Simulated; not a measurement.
# HgF2: a jump into a vacancy on the F sites

This session takes HgF2 and sets out to estimate the barrier for vacancy migration on the F sites.

Method: DFT PBE+D3(BJ), scalar-relativistic, plane waves, PAW.

3 further runs of the same task are left out: 3 set aside as unsound or not needed.

**1. The system as given**

Symmetry: F-43m, No. 216, cubic system. The conventional cell has a = 11.214 Å, b = 11.214 Å, c = 11.214 Å, α = 90.00°, β = 90.00°, γ = 90.00°. Around Hg (site symmetry 3m) lie 8 F at 2.43 Å. Hg (site symmetry 3m) has 7 F at 2.43 Å as nearest neighbours. Around F (site symmetry 2mm) lie 4 Hg at 2.43 Å. F (site symmetry -43m) is surrounded by 4 Hg at 2.43 Å.

The input asks for a charge of +1 e on the cell.

Structure file:

```xyz
23
Lattice="5.6071 0.0000 5.6071 5.6071 5.6071 0.0000 0.0000 5.6071 5.6071" Properties=species:S:1:pos:R:3 pbc="T T T"
Hg    5.6071    2.8036    2.8036
Hg    2.8036    0.0000    2.8036
Hg    2.8036    2.8036    0.0000
Hg    0.0000    0.0000    0.0000
Hg    5.6071    5.6071    5.6071
Hg    2.8036    2.8036    5.6071
Hg    2.8036    5.6071    2.8036
Hg    0.0000    2.8036    2.8036
F     4.2054    4.2054    1.4018
F     4.2054    1.4018    4.2054
F     7.0089    4.2054    4.2054
F     1.4018    4.2054    4.2054
F     4.2054    7.0089    4.2054
F     4.2054    4.2054    7.0089
F     7.0089    7.0089    7.0089
F     4.2054    4.2054    4.2054
F     7.0089    7.0089    4.2054
F     7.0089    4.2054    7.0089
F     9.8125    7.0089    7.0089
F     4.2054    7.0089    7.0089
F     7.0089    9.8125    7.0089
F     7.0089    7.0089    9.8125
F     9.8125    9.8125    9.8125
```

It is built from the cell relaxed beforehand with the same method (14.69 Å³/atom).

**2. The vacancy and the jump**

The supercell lacks one F atom, at fractional position (0.125, 0.125, 0.125), and holds 23 atoms and a charge of +1 e on a uniform background. Atom 19 (F), 2.80 Å away, is to jump into the empty site. The cell is fixed.

**3. Relaxing around the vacancy**

The input, input.yaml:

```yaml
crystal:
  lattice:
    - [5.6071375356, 0.0, 5.6071375356]
    - [5.6071375356, 5.6071375356, 0.0]
    - [0.0, 5.6071375356, 5.6071375356]
  atoms:
    - { symbol: Hg, position: [0.5, 0.5, 0.0] }
    - { symbol: Hg, position: [0.5, 0.0, 0.0] }
    - { symbol: Hg, position: [0.0, 0.5, 0.0] }
    - { symbol: Hg, position: [0.0, 0.0, 0.0] }
    - { symbol: Hg, position: [0.5, 0.5, 0.5] }
    - { symbol: Hg, position: [0.5, 0.0, 0.5] }
    - { symbol: Hg, position: [0.0, 0.5, 0.5] }
    - { symbol: Hg, position: [0.0, 0.0, 0.5] }
    - { symbol: F, position: [0.125, 0.625, 0.125] }
    - { symbol: F, position: [0.625, 0.125, 0.125] }
    - { symbol: F, position: [0.625, 0.625, 0.125] }
    - { symbol: F, position: [0.125, 0.125, 0.625] }
    - { symbol: F, position: [0.125, 0.625, 0.625] }
    - { symbol: F, position: [0.625, 0.125, 0.625] }
    - { symbol: F, position: [0.625, 0.625, 0.625] }
    - { symbol: F, position: [0.375, 0.375, 0.375] }
    - { symbol: F, position: [0.375, 0.875, 0.375] }
    - { symbol: F, position: [0.875, 0.375, 0.375] }
    - { symbol: F, position: [0.875, 0.875, 0.375] }
    - { symbol: F, position: [0.375, 0.375, 0.875] }
    - { symbol: F, position: [0.375, 0.875, 0.875] }
    - { symbol: F, position: [0.875, 0.375, 0.875] }
    - { symbol: F, position: [0.875, 0.875, 0.875] }
total_charge: 1
basis:
  ecutwfc: 420
kpoints:
  mp_grid: { grid: [4, 4, 4] }
hamiltonian:
  xc: pbe
  dispersion: d3bj
scf:
  occupations: { method: gaussian, width: 0.05 }
output:
  forces: true
  stress: true
  eigenvalues: true
  write_density: true
  write_potential: true
  elf: true
  volumetric_format: npy
relax:
  adjacent_minimum: "off"
  f_tol: 0.02
  max_steps: 50
```

The run is started by

```sh
> dft run input.yaml --threads 4 --pin off --max-ram 9216MiB --backend cpu --events-out ev --progress --plain --runs-dir out
```

The log of the run:

```text
Warning: output.stress: scf.convergence.dr2_threshold = 1e-7 eV (the SCF's general default) is looser than the 2.3e-9 eV advised for a printed stress (1e-10 eV for each atom of the cell: 23). What an SCF threshold leaves in a stress goes as its square root, and in the free energy as the threshold itself, and one threshold admits the most on a small cell: of the crystals measured, under no hybrid functional and no lock of the moments, on runs that ended without the residual-converged pass, on stresses that held no estimate of that error, the worst erred by over 100 MPa in a component at 1e-7 eV an atom and by under 5 at 1e-10. Every solve of this run answers to scf.convergence.dr2_threshold, and the tensor of one is reported: a single SCF on the reported geometry and on this run's grids (its basis.xc_grid and basis.ecutrho_ratio typed), with scf.convergence.dr2_threshold at 2.3e-9 eV or tighter, prints it and tightens no other solve. Else set scf.convergence.dr2_threshold to 2.3e-9 eV or tighter. The threshold is an SCF's pass mark: one that does not reach it within its budget of iterations ends unconverged, or closes short of it on a stop that the run arms, and scf.convergence.dr2_threshold's page says what that costs each kind of run
Warning: RAYON_NUM_THREADS=4 ignored (pool sized by the plan → 4); use --threads N
Engine: dft, aarch64-unknown-linux-gnu
Pseudopotentials: kind: paw
Pseudopotential: Hg, paw, valence charge 20, recommended cutoff 420 eV (normal), Hg.paw
Pseudopotential: F, paw, valence charge 7, recommended cutoff 420 eV (normal), F.paw
Functional definition: PBE
  parameter kappa = 0.804
  parameter beta = 0.06672455060314922
  exchange = pbe_x(kappa = kappa, mu = beta*pi^2/3)
  correlation = pbe_c(beta = beta)
Crystal: 23 atoms, lattice volume = 352.577 Å³
Basis set: ecut = 420 eV, 6855 PW (Γ), exchange–correlation on 108×108×108 points (8 copies of the dense FFT grid, shifted against one another)
Bands: 159, of which v1, the nominal top of the filled ones, is band 132 counted from 1 (131 counted from 0)
Symmetry: 24 space group operations
Space group: F-43m (ITA 216), of the structure as read, at distance tolerance 7.1e-5 Å
k-points: 8 of 64 (time reversal used)
Non-local potential: Hg, projectors of the file, l = 0: 3, l = 1: 2, l = 2: 2, l = 3: 1
Non-local potential: F, projectors of the file, l = 0: 2, l = 1: 2, l = 2: 1
PAW form: soft (Blöchl's): semilocal exchange-correlation on the pseudo side does not see the compensation charge
PAW one-centre angular grid: Hg, 590 points (default); XC on 64 Gauss nodes
PAW one-centre angular grid: F, 110 points (default); XC on 64 Gauss nodes
Initial density: superposition of atomic densities (neutral atoms scaled as one to the charged cell's electrons: chi_scale 0, normalization atom), corrected by the library's trained network
Initial wavefunctions: pseudopotential atomic-orbital guess
Functional: x = pbe(κ = 0.804, μ = 0.2195149727645171), c = pbe(β = 0.06672455060314922)
SCF iter   1: F=—  HF=-122634.171517 eV  |F-HF|=—  |Δ(HF+E_count)|=         —  Δρ=1.44e-2  dr2=7.28e-1  ethr=1.77e-3  ⟨swp⟩=5.9  Hψ=4121  notcnv=0  defer=73
preconditioner: auto → Resta (q_TF=auto, 2.600 Å⁻¹)  ε∞=5.0  [insulator: Δε(μ)=0.753 eV  Ē_g=13.960 eV  σ=0.050 eV  W_gap=1.00  n_scr=112 (ndim 8)  ℏωp=28.0 eV  f_vac=0.159  D(μ)=0.00/eV (n_scr^D=0)  ε∞_Penn≈5.0]
SCF iter   2: F=—  HF=-122633.934768 eV  |F-HF|=—  |Δ(HF+E_count)|=   2.37e-1  Δρ=3.99e-3  dr2=1.01e-1  ethr=2.76e-4  ⟨swp⟩=2.0  Hψ=2205  notcnv=0  defer=152
SCF iter   3: F=—  HF=-122633.912656 eV  |F-HF|=—  |Δ(HF+E_count)|=   2.21e-2  Δρ=1.95e-3  dr2=1.94e-2  ethr=3.84e-5  ⟨swp⟩=2.0  Hψ=1864  notcnv=0  defer=152
SCF iter   4: F=—  HF=-122633.912344 eV  |F-HF|=—  |Δ(HF+E_count)|=   3.12e-4  Δρ=1.05e-3  dr2=4.94e-3  ethr=7.34e-6  ⟨swp⟩=2.0  Hψ=1841  notcnv=0  defer=152
SCF iter   5: F=—  HF=-122633.911960 eV  |F-HF|=—  |Δ(HF+E_count)|=   3.84e-4  Δρ=5.22e-4  dr2=9.39e-4  ethr=1.87e-6  ⟨swp⟩=2.1  Hψ=1863  notcnv=0  defer=152
SCF iter   6: F=—  HF=-122633.912293 eV  |F-HF|=—  |Δ(HF+E_count)|=   3.34e-4  Δρ=3.94e-4  dr2=4.71e-4  ethr=3.56e-7  ⟨swp⟩=2.0  Hψ=1872  notcnv=0  defer=152
SCF iter   7: F=—  HF=-122633.912427 eV  |F-HF|=—  |Δ(HF+E_count)|=   1.34e-4  Δρ=1.23e-4  dr2=5.34e-5  ethr=1.79e-7  ⟨swp⟩=2.1  Hψ=1724  notcnv=0  defer=152
SCF iter   8: F=-122633.912471 eV  HF=-122633.912473 eV  |F-HF|=2.58e-6  |Δ(HF+E_count)|=   4.62e-5  Δρ=5.77e-5  dr2=8.48e-6  ethr=3.79e-9  ⟨swp⟩=14.4  Hψ=10555  notcnv=0
SCF 1 converged in 8 iterations: F = -122633.912471 eV  dr2 = 8.48e-6
relax step   1: F+E_penalty+E_count = -122633.91247065 eV  Δ(F+E_penalty+E_count) = +0.000e0 eV  max|allowed force component| = 6.984e-1 eV/Å  Δτ_max = 0.0000 Å  (8 SCF iters, dr2 threshold 1.00e-5 eV, accepted)
[... 12 lines left out ...]
relax step   2: F+E_penalty+E_count = -122634.27350367 eV  Δ(F+E_penalty+E_count) = -3.610e-1 eV  max|allowed force component| = 2.937e-1 eV/Å  Δτ_max = 0.1495 Å  (7 SCF iters, dr2 threshold 3.05e-5 eV, accepted)
[... 9 lines left out ...]
relax step   3: F+E_penalty+E_count = -122634.32605322 eV  Δ(F+E_penalty+E_count) = -5.255e-2 eV  max|allowed force component| = 7.395e-2 eV/Å  Δτ_max = 0.0357 Å  (7 SCF iters, dr2 threshold 5.39e-6 eV, accepted)
[... 10 lines left out ...]
relax step   4: F+E_penalty+E_count = -122634.33602188 eV  Δ(F+E_penalty+E_count) = -9.969e-3 eV  max|allowed force component| = 2.881e-2 eV/Å  Δτ_max = 0.0174 Å  (8 SCF iters, accepted)
[... 9 lines left out ...]
relax step   5: F+E_penalty+E_count = -122634.33683012 eV  Δ(F+E_penalty+E_count) = -8.082e-4 eV  max|allowed force component| = 6.630e-3 eV/Å  Δτ_max = 0.0080 Å  (7 SCF iters, accepted)
SCF converged after 7 iterations
Free energy (F): -122634.336830 eV
Harris-Foulkes:  -122634.336830 eV  (|F-HF|=7.52e-9)
Internal energy: -122634.336830 eV  (E = F + TS)
E sigma→0 (E₀):  -122634.336830 eV
Fermi energy:    6.520095 eV
--- Per-component energies (eV) ---
  E_band       = -4080.593947
  E_kinetic    = 7873.202097
  E_local      = -31317.687127  (includes V_loc(G=0)·N_el)
  E_nonlocal   = 1718.204473
  E_hartree    = 12866.414147
  E_xc         = -2924.206481
  E_vxc        = -3584.544315  (∫ρ·V_xc dr)
  E_paw        = -82559.951695  (= ΣΔE_a)
  E_vpaw       = -4502.631781  (= ΣTr[D̂ρ^β])
  E_aug_tail   = 0.037896  (compensation charges beyond the density's cutoff)
  E_ewald      = -28286.638372
  E_disp       = -3.711768  (pairwise vdW)
  E_smearing   = -0.000000  (= −TS)
  E_closure    = -0.000000  (closes the sum)
  E_deformation_potential = 13.918115  (in the stress; not in F)
  Σ components = -122634.336830   (vs F -122634.336830, Δ=0.00e0)
--- Forces (eV/Å), atoms counted from 1 ---
  atom   1  Hg    -0.00663009     0.00663009     0.00663009
  atom   2  Hg     0.00486464    -0.00486464     0.00486464
  atom   3  Hg     0.00486464     0.00486464    -0.00486464
  atom   4  Hg    -0.00486464    -0.00486464    -0.00486464
  atom   5  Hg    -0.00663009    -0.00663009    -0.00663009
  atom   6  Hg     0.00663009     0.00663009    -0.00663009
  atom   7  Hg     0.00663009    -0.00663009     0.00663009
  atom   8  Hg    -0.00486464     0.00486464     0.00486464
  atom   9  F     -0.00000000    -0.00000000     0.00263592
  atom  10  F     -0.00000000     0.00263592    -0.00000000
  atom  11  F     -0.00263592    -0.00000000     0.00000000
  atom  12  F      0.00263592    -0.00000000     0.00000000
  atom  13  F     -0.00000000    -0.00263592    -0.00000000
  atom  14  F     -0.00000000    -0.00000000    -0.00263592
  atom  15  F     -0.00000000    -0.00000000     0.00000000
  atom  16  F      0.00000000     0.00000000     0.00000000
  atom  17  F      0.00000000     0.00000000     0.00445975
  atom  18  F      0.00000000     0.00445975     0.00000000
  atom  19  F     -0.00445975     0.00000000    -0.00000000
  atom  20  F      0.00445975     0.00000000    -0.00000000
  atom  21  F      0.00000000    -0.00445975     0.00000000
  atom  22  F      0.00000000     0.00000000    -0.00445975
  atom  23  F     -0.00000000    -0.00000000     0.00000000
  max |Σ_I F_I| component: 4.33e-18 eV/Å
--- Stress (GPa, compression-positive) ---
       -0.754616       0.000000      -0.000000
       -0.000000      -0.754616      -0.000000
       -0.000000      -0.000000      -0.754616
  P = ⅓ Tr σ = -0.7546 GPa (-7.546 kbar)
--- Band table (eV; the first three rows and the last of 8) ---
  k-point 0: bands = ["-105.1057", "-105.1057", "-105.1057", "-105.1057", "-105.0494", "-105.0493", "-105.0493", "-105.0493", "-53.6428", "-53.6416", "-53.6416", "-53.6416", "-53.6369", "-53.6369", "-53.6368", "-53.6368", "-53.6368", "-53.6364", "-53.6364", "-53.6364", "-53.6126", "-53.6111", "-53.6111", "-53.6111", "-53.5731", "-53.5731", "-53.5730", "-53.5730", "-53.5730", "-53.5725", "-53.5725", "-53.5725", "-14.7290", "-14.5158", "-14.4111", "-14.3631", "-14.3631", "-14.3260", "-14.3260", "-14.3260", "-14.2583", "-14.2583", "-14.2583", "-14.2570", "-14.1821", "-14.1821", "-13.9623", "1.1862", "1.1862", "1.1862", "1.2651", "1.2651", "1.2651", "1.6121", "1.6121", "1.6121", "1.6504", "1.6504", "1.6678", "1.6678", "1.6678", "2.3877", "2.3877", "2.3877", "2.4545", "2.4545", "2.4545", "2.5675", "2.7326", "2.7326", "2.7326", "2.8668", "2.8668", "2.8668", "2.8841", "2.8841", "2.9127", "2.9826", "2.9826", "2.9826", "3.0026", "3.0026", "3.0408", "3.0408", "3.0408", "3.1786", "3.1786", "3.2111", "3.2111", "3.2111", "3.2362", "3.3430", "3.3430", "3.3430", "3.4459", "3.4459", "3.4459", "3.4730", "3.4730", "3.4730", "3.8414", "4.0028", "4.0028", "4.0028", "4.1263", "4.1263", "4.1616", "4.1616", "4.1616", "4.3977", "4.3977", "4.3977", "4.9495", "4.9495", "4.9495", "5.5264", "5.5264", "5.5264", "5.8174", "5.8174", "5.8174", "5.9378", "5.9378", "5.9378", "5.9863", "5.9863", "6.0697", "6.0697", "6.0697", "6.1699", "6.1699", "6.1699", "6.8664", "10.4066", "10.4066", "10.4066", "10.4161", "11.1419", "11.1419", "11.1419", "13.2797", "14.2402", "14.2402", "14.2402", "14.3189", "14.7836", "14.7836", "17.7303", "17.7303", "17.7303", "18.1139", "18.1139", "18.1139", "18.4055", "18.4055", "18.4055", "18.8274", "18.8274", "18.8274"]
[... 3 lines left out ...]
--- Relaxed structure (5 steps of the walk, 5 accepted, 0 SCFs on fresh bases) ---
  F+E_penalty+E_count = -122634.33683012 eV   max|allowed force component| = 6.630e-3 eV/Å
  atoms:
    - { symbol: Hg, position: [0.4990909384917584, 0.49909093849175845, 0.0027271845247247017] }
    - { symbol: Hg, position: [0.5095908588932864, -0.0031969529644288175, -0.0031969529644287897] }
    - { symbol: Hg, position: [-0.0031969529644288075, 0.5095908588932864, -0.0031969529644288075] }
    - { symbol: Hg, position: [-0.00319695296442881, -0.00319695296442881, -0.003196952964428805] }
    - { symbol: Hg, position: [0.4990909384917584, 0.4990909384917584, 0.4990909384917584] }
    - { symbol: Hg, position: [0.4990909384917584, 0.0027271845247247017, 0.4990909384917584] }
    - { symbol: Hg, position: [0.0027271845247247017, 0.49909093849175845, 0.4990909384917584] }
    - { symbol: Hg, position: [-0.0031969529644287897, -0.0031969529644288175, 0.5095908588932864] }
    - { symbol: F, position: [0.12621812974460908, 0.6237818702553909, 0.12621812974460908] }
    - { symbol: F, position: [0.6237818702553909, 0.1262181297446091, 0.12621812974460908] }
    - { symbol: F, position: [0.6237818702553909, 0.6237818702553909, 0.1262181297446091] }
    - { symbol: F, position: [0.12621812974460908, 0.1262181297446091, 0.6237818702553909] }
    - { symbol: F, position: [0.1262181297446091, 0.6237818702553909, 0.6237818702553909] }
    - { symbol: F, position: [0.6237818702553909, 0.1262181297446091, 0.6237818702553909] }
    - { symbol: F, position: [0.625, 0.625, 0.625] }
    - { symbol: F, position: [0.375, 0.375, 0.375] }
    - { symbol: F, position: [0.3594939633187831, 0.8905060366812168, 0.3594939633187831] }
    - { symbol: F, position: [0.8905060366812168, 0.35949396331878314, 0.3594939633187831] }
    - { symbol: F, position: [0.8905060366812169, 0.8905060366812169, 0.3594939633187829] }
    - { symbol: F, position: [0.3594939633187831, 0.35949396331878314, 0.8905060366812168] }
    - { symbol: F, position: [0.3594939633187829, 0.8905060366812169, 0.8905060366812169] }
    - { symbol: F, position: [0.8905060366812169, 0.3594939633187829, 0.8905060366812169] }
    - { symbol: F, position: [0.8749999999999999, 0.8749999999999999, 0.8749999999999999] }
```

Wall time 89 s (4 threads of Arm Neoverse V1, shared host); peak memory 1.4 GiB.

The steps of the relaxation:

| step | energy from step 1 (eV/cell) | largest force component (eV/Å) |
| --- | --- | --- |
| 1 | 0.0000 | 0.6984 |
| 2 | -0.3610 | 0.2937 |
| 3 | -0.4136 | 0.0740 |
| 4 | -0.4236 | 0.0288 |
| 5 | -0.4244 | 0.0066 |

Step 1 is the start.

Density in a lattice plane of the grid's cell (edges 7.93 and 7.93 Å, at 0.003 of the third edge), which holds Hg.

Ten even steps from '0' (0.01 e/Å³) to '9' (16.92 e/Å³):
```
763000000002674100000013
121000000000122000000000
000000000000000000000000
000000000000000000000000
000000000000000000000000
000000000000000000000000
000000000000000000000000
100000000012100000000022
630000000036620000000147
962000000027962000000027
553000000003663000000002
111000000000121000000000
000000000000000000000000
000000000000000000000000
000000000000000000000000
000000000000000000000000
000000000000000000000000
100000000012100000000011
520000000035630000000146
962000000026973000000037
```
Columns run along the first of these edges and rows up along the second, over one cell in 24 and 20 even steps from the bottom left corner. Atoms in the plane (fractional): Hg at (0.51, 1.00), Hg at (1.00, 1.00), Hg at (0.50, 0.50), Hg at (1.00, 0.51).

ELF in the same plane.

Values, 12 rows by 12 columns:
```
0.53 0.51 0.14 0.54 0.50 0.17 0.51 0.52 0.21 0.22 0.23 0.24
0.14 0.20 0.10 0.37 0.75 0.34 0.11 0.20 0.12 0.23 0.66 0.23
0.03 0.24 0.25 0.03 0.23 0.22 0.03 0.26 0.23 0.03 0.23 0.22
0.13 0.28 0.69 0.27 0.10 0.19 0.11 0.31 0.69 0.23 0.12 0.21
0.52 0.20 0.30 0.29 0.18 0.51 0.51 0.18 0.31 0.26 0.20 0.52
0.74 0.50 0.10 0.03 0.12 0.51 0.75 0.51 0.11 0.03 0.11 0.51
0.50 0.50 0.14 0.35 0.24 0.21 0.51 0.51 0.19 0.22 0.34 0.17
0.12 0.27 0.11 0.54 0.74 0.24 0.12 0.18 0.10 0.23 0.75 0.50
0.15 0.04 0.03 0.16 0.54 0.35 0.03 0.29 0.27 0.03 0.37 0.54
0.11 0.04 0.01 0.03 0.11 0.14 0.10 0.30 0.69 0.25 0.10 0.14
0.49 0.27 0.04 0.04 0.27 0.50 0.50 0.20 0.28 0.24 0.20 0.51
0.74 0.49 0.11 0.15 0.12 0.50 0.74 0.52 0.13 0.03 0.14 0.53
```
Columns run along the first of these edges and rows up along the second, over one cell in 12 and 12 even steps from the bottom left corner. Atoms in the plane (fractional): Hg at (0.51, 1.00), Hg at (1.00, 1.00), Hg at (0.50, 0.50), Hg at (1.00, 0.51).

Both are smooth fields of the valence electrons: close to the nuclei they are not physical.

Outside the cores ELF peaks at 0.82 in the shell around F, 0.6 Å from F.

[end of part 1 of 3]
